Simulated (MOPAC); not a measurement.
# MoH2O4 (molybdic acid) at PM6

Aim: the adiabatic ionisation energy of MoH2O4 (molybdic acid) at PM6, from 2 runs. 

The calculation is run with MOPAC 23.2.5.

**Measured values to compare with.**

NIST-JANAF tables quotes, for the gas at 298.15 K: heat of formation -203.4 kcal/mol.

The results are compared with them further down.

## (1) The structure to begin with

MoH2O4: 7 atoms, total charge 0, spin state singlet. SMILES: `[O]=[Mo](=[O])([OH])[OH]`. All atoms were displaced at random from a relaxed shape. The run starts from this shape.

Bond lengths: O1–Mo2 1.676 Å, Mo2–O3 1.692 Å, Mo2–O4 1.861 Å, Mo2–O5 1.864 Å, O4–H6 0.937 Å, O5–H7 0.955 Å. Angles: O1–Mo2–O3 109.1°, O1–Mo2–O4 109.5°, O1–Mo2–O5 109.4°, O3–Mo2–O4 109.4°, O3–Mo2–O5 108.5°, O4–Mo2–O5 110.9°, Mo2–O4–H6 124.7°, Mo2–O5–H7 124.0°.

## (2) A structure relaxation at PM6

Input file job.mop:

```
PM6 DISP CYCLES=300 PRECISE GNORM=0.02 GRADIENTS AUX(PRECISION=6) THREADS=1
job H2MoO4
[O]=[Mo](=[O])([OH])[OH]
O      0.045999    -1.897029    -0.238072
Mo     0.077507    -0.283387     0.212405
O      0.616713    -0.166118     1.812109
O     -1.636308     0.430324     0.084521
O      1.268154     0.642361    -0.882435
H     -2.047859     0.951995     0.745558
H      1.603818     0.305476    -1.710842
```

Command:

```sh
$ mopac job.mop
```

job.out:

```text
MOPAC v23.2.5
PM6 CALCULATION RESULTS
[...]
 *  GNORM      - EXIT WHEN GRADIENT NORM DROPS BELOW 0.020
[...]
           Empirical Formula: H2 O4 Mo  =     7 atoms
      MOLECULAR POINT GROUP   :   C2
[...]
 CYCLE:     1 TIME:   0.000 TIME LEFT:  2.00D  GRAD.:    68.070 HEAT: -179.1549
[...]
 CYCLE:    40 TIME:   0.000 TIME LEFT:  2.00D  GRAD.:     0.008 HEAT: -196.4345
[...]
     SCF FIELD WAS ACHIEVED
[...]
                              SUM =       -196.43446 KCAL/MOL = FINAL HEAT OF FORMATION
          TOTAL ENERGY            =      -1389.33391 EV
          ELECTRONIC ENERGY       =      -3625.33012 EV
          CORE-CORE REPULSION     =       2235.99621 EV
          COSMO AREA              =        109.98 SQUARE ANGSTROMS
          COSMO VOLUME            =         96.87 CUBIC ANGSTROMS
          GRADIENT NORM           =          0.00846          =       0.00320 PER ATOM
          IONIZATION POTENTIAL    =         10.954305 EV
          HOMO LUMO ENERGIES (EV) =        -10.954 -0.190
          NO. OF FILLED LEVELS    =         16
          MOLECULAR WEIGHT        =        161.9534         POINT GROUP:  C2v
[...]
                             CARTESIAN COORDINATES
   1    O       -0.046357555    -1.939389635    -0.168454425
   2   Mo        0.085575687    -0.294826520     0.225418873
   3    O        0.725652180    -0.208293250     1.793835335
   4    O       -1.609649190     0.514826155     0.178137992
   5    O        1.236178941     0.565399253    -0.986082872
   6    H       -2.473448099     0.799018939     0.267282454
   7    H        1.905797781     0.876827774    -1.524135582
           Empirical Formula: H2 O4 Mo  =     7 atoms
      MOLECULAR POINT GROUP   :   C2v
[...]
              NET ATOMIC CHARGES AND DIPOLE CONTRIBUTIONS
  ATOM NO.   TYPE          CHARGE      No. of ELECS.   s-Pop       p-Pop       d-Pop
    1          O          -0.465384        6.4654     1.71705     4.74833
    2         Mo           1.373431        4.6266     0.20082     0.68132     3.74442
    3          O          -0.465374        6.4654     1.71705     4.74832
    4          O          -0.569669        6.5697     1.59516     4.97451
    5          O          -0.569683        6.5697     1.59517     4.97451
    6          H           0.348339        0.6517     0.65166
    7          H           0.348341        0.6517     0.65166
 DIPOLE           X         Y         Z       TOTAL
 POINT-CHG.    -0.882     2.704    -2.038     3.499
 HYBRID        -0.176     0.539    -0.406     0.697
 SUM           -1.057     3.243    -2.444     4.196
[...]
 * JOB ENDED NORMALLY *
[...]
```

Wall time 0.16 s (1 thread of Arm Neoverse N1, shared host).

The path in brief:

```csv
step,energy from the first frame kept (eV),largest force (eV/Å)
0,0.0000,1.7262
2,-0.1266,1.7855
4,-0.3229,0.7323
6,-0.5256,1.1081
8,-0.6318,0.5641
10,-0.7032,0.3428
12,-0.7285,0.2349
14,-0.7447,0.1569
16,-0.7476,0.0410
18,-0.7482,0.0304
20,-0.7486,0.0280
22,-0.7489,0.0262
24,-0.7490,0.0148
26,-0.7491,0.0187
28,-0.7493,0.0143
30,-0.7493,0.0087
32,-0.7493,0.0023
34,-0.7493,0.0015
36,-0.7493,0.0013
38,-0.7493,0.0010
39,-0.7493,0.0002
```

After the run. Bond lengths: O1–Mo2 1.696 Å, Mo2–O3 1.696 Å, Mo2–O4 1.879 Å, Mo2–O5 1.879 Å, O4–H6 0.914 Å, O5–H7 0.914 Å. Angles: O1–Mo2–O3 107.1°, O1–Mo2–O4 110.0°, O1–Mo2–O5 110.0°, O3–Mo2–O4 110.0°, O3–Mo2–O5 110.0°, O4–Mo2–O5 109.8°, Mo2–O4–H6 169.9°, Mo2–O5–H7 169.8°.

## (3) The doublet cation: a geometry optimisation at PM6

Input file input.mop:

```
pm6 cycles=300 uhf disp charge=1 gnorm=0.05 doublet aux(precision=6) threads=1
PM6 optimise

O -0.046358 1 -1.939390 1 -0.168454 1
Mo 0.085576 1 -0.294827 1 0.225419 1
O 0.725652 1 -0.208293 1 1.793835 1
O -1.609649 1 0.514826 1 0.178138 1
O 1.236179 1 0.565399 1 -0.986083 1
H -2.473448 1 0.799019 1 0.267282 1
H 1.905798 1 0.876828 1 -1.524136 1
```

Command:

```sh
$ mopac input.mop
```

input.out:

```text
MOPAC v23.2.5
PM6 CALCULATION RESULTS
[...]
 *  GNORM      - EXIT WHEN GRADIENT NORM DROPS BELOW 0.050
[...]
           Empirical Formula: H2 O4 Mo  =     7 atoms
      MOLECULAR POINT GROUP   :   C2v
[...]
 CYCLE:     1 TIME:   0.008 TIME LEFT:  2.00D  GRAD.:   145.948 HEAT:  39.01519
[...]
 CYCLE:    27 TIME:   0.000 TIME LEFT:  2.00D  GRAD.:     0.043 HEAT:  32.30893
[...]
     SCF FIELD WAS ACHIEVED
[...]
                              SUM =         32.30893 KCAL/MOL = FINAL HEAT OF FORMATION
          TOTAL ENERGY            =      -1379.41466 EV
          ELECTRONIC ENERGY       =      -3610.78733 EV
          CORE-CORE REPULSION     =       2231.37266 EV
          COSMO AREA              =        111.31 SQUARE ANGSTROMS
          COSMO VOLUME            =         97.96 CUBIC ANGSTROMS
          GRADIENT NORM           =          0.04274          =       0.01616 PER ATOM
          IONIZATION POTENTIAL    =         16.615137 EV
          ALPHA SOMO LUMO (EV)    =        -17.637 -5.880
          BETA  SOMO LUMO (EV)    =        -16.615 -8.794
          NO. OF ALPHA ELECTRONS  =         16
          NO. OF BETA  ELECTRONS  =         15
          MOLECULAR WEIGHT        =        161.9534         POINT GROUP:  C2v
[...]
                             CARTESIAN COORDINATES
   1    O       -0.015367801    -1.965588095    -0.093518825
   2   Mo        0.064863345    -0.230831958     0.177320421
   3    O        0.730190290    -0.292465099     1.802960722
   4    O       -1.607583831     0.488621449     0.200011884
   5    O        1.251336425     0.539222482    -0.969296253
   6    H       -2.502974878     0.810642783     0.267860311
   7    H        1.927234711     0.889277344    -1.544393032
           Empirical Formula: H2 O4 Mo  =     7 atoms
      MOLECULAR POINT GROUP   :   C2v
[...]
              NET ATOMIC CHARGES AND DIPOLE CONTRIBUTIONS
  ATOM NO.   TYPE          CHARGE      No. of ELECS.   s-Pop       p-Pop       d-Pop
    1          O          -0.090644        6.0906     1.77497     4.31567
    2         Mo           1.318694        4.6813     0.17704     0.62786     3.87640
    3          O          -0.090715        6.0907     1.77497     4.31575
    4          O          -0.460040        6.4600     1.60469     4.85535
    5          O          -0.460141        6.4601     1.60473     4.85542
    6          H           0.391417        0.6086     0.60858
    7          H           0.391430        0.6086     0.60857
 DIPOLE           X         Y         Z       TOTAL
 POINT-CHG.    -0.534     1.635    -1.234     2.117
 HYBRID        -0.209     0.644    -0.485     0.833
 SUM           -0.743     2.279    -1.719     2.950
[...]
                    (S**2)  =    0.906904
[...]
 * JOB ENDED NORMALLY *
[...]
```

Wall time 0.14 s (1 thread of Arm Neoverse N1, shared host).

Steps, from the record of the run:

```csv
step,energy from the first frame kept (eV),largest force (eV/Å)
0,0.0000,4.7450
2,-0.2749,0.5754
4,-0.2853,0.1408
6,-0.2888,0.1913
8,-0.2901,0.0365
10,-0.2905,0.0168
12,-0.2906,0.0148
14,-0.2907,0.0124
16,-0.2908,0.0133
18,-0.2908,0.0108
20,-0.2908,0.0041
22,-0.2908,0.0069
24,-0.2908,0.0022
26,-0.2908,0.0012
```

After the run. Bond lengths: O1–Mo2 1.758 Å, Mo2–O3 1.758 Å, Mo2–O4 1.821 Å, Mo2–O5 1.821 Å, O4–H6 0.954 Å, O5–H7 0.954 Å. Angles: O1–Mo2–O3 97.2°, O1–Mo2–O4 110.5°, O1–Mo2–O5 110.5°, O3–Mo2–O4 110.5°, O3–Mo2–O5 110.5°, O4–Mo2–O5 116.1°, Mo2–O4–H6 175.2°, Mo2–O5–H7 175.2°.

## (4) Results

At PM6:

| quantity | value |
| --- | --- |
| run 1, PM6: total energy at the end | -51.05708 Eh |
| run 1, PM6: dipole moment | 4.20 D |
| run 1, PM6: HOMO energy | -10.95 eV |
| run 1, PM6: LUMO energy | -0.19 eV |
| run 1, PM6: HOMO–LUMO gap | 10.76 eV |
| run 1, PM6: heat of formation | -196.4 kcal/mol |
| doublet cation: total energy at the end | -50.69255 Eh |
| doublet cation: HOMO energy (over α and β) | -16.61 eV |
| doublet cation: LUMO energy (over α and β) | -8.79 eV |
| doublet cation: heat of formation | 32.3 kcal/mol |
| doublet cation: ⟨S²⟩ | 0.907 |
| adiabatic ionisation energy (to the doublet cation, no zero-point term) | 9.919 eV |

What this shows: The adiabatic ionisation energy (to the doublet cation, no zero-point term) is 9.92 eV (957 kJ/mol). The optimisation (run 1, PM6) took 39 steps and changed the energy by -0.749 eV. The measured heat of formation at 298 K is -203.4 kcal/mol (NIST-JANAF tables); the method is off by +7.0 kcal/mol. ⟨S²⟩ (doublet cation) is 0.91 where a pure doublet has 0.75: the reference is spin-contaminated. The optimisation (doublet cation) took 26 steps and changed the energy by -0.291 eV.
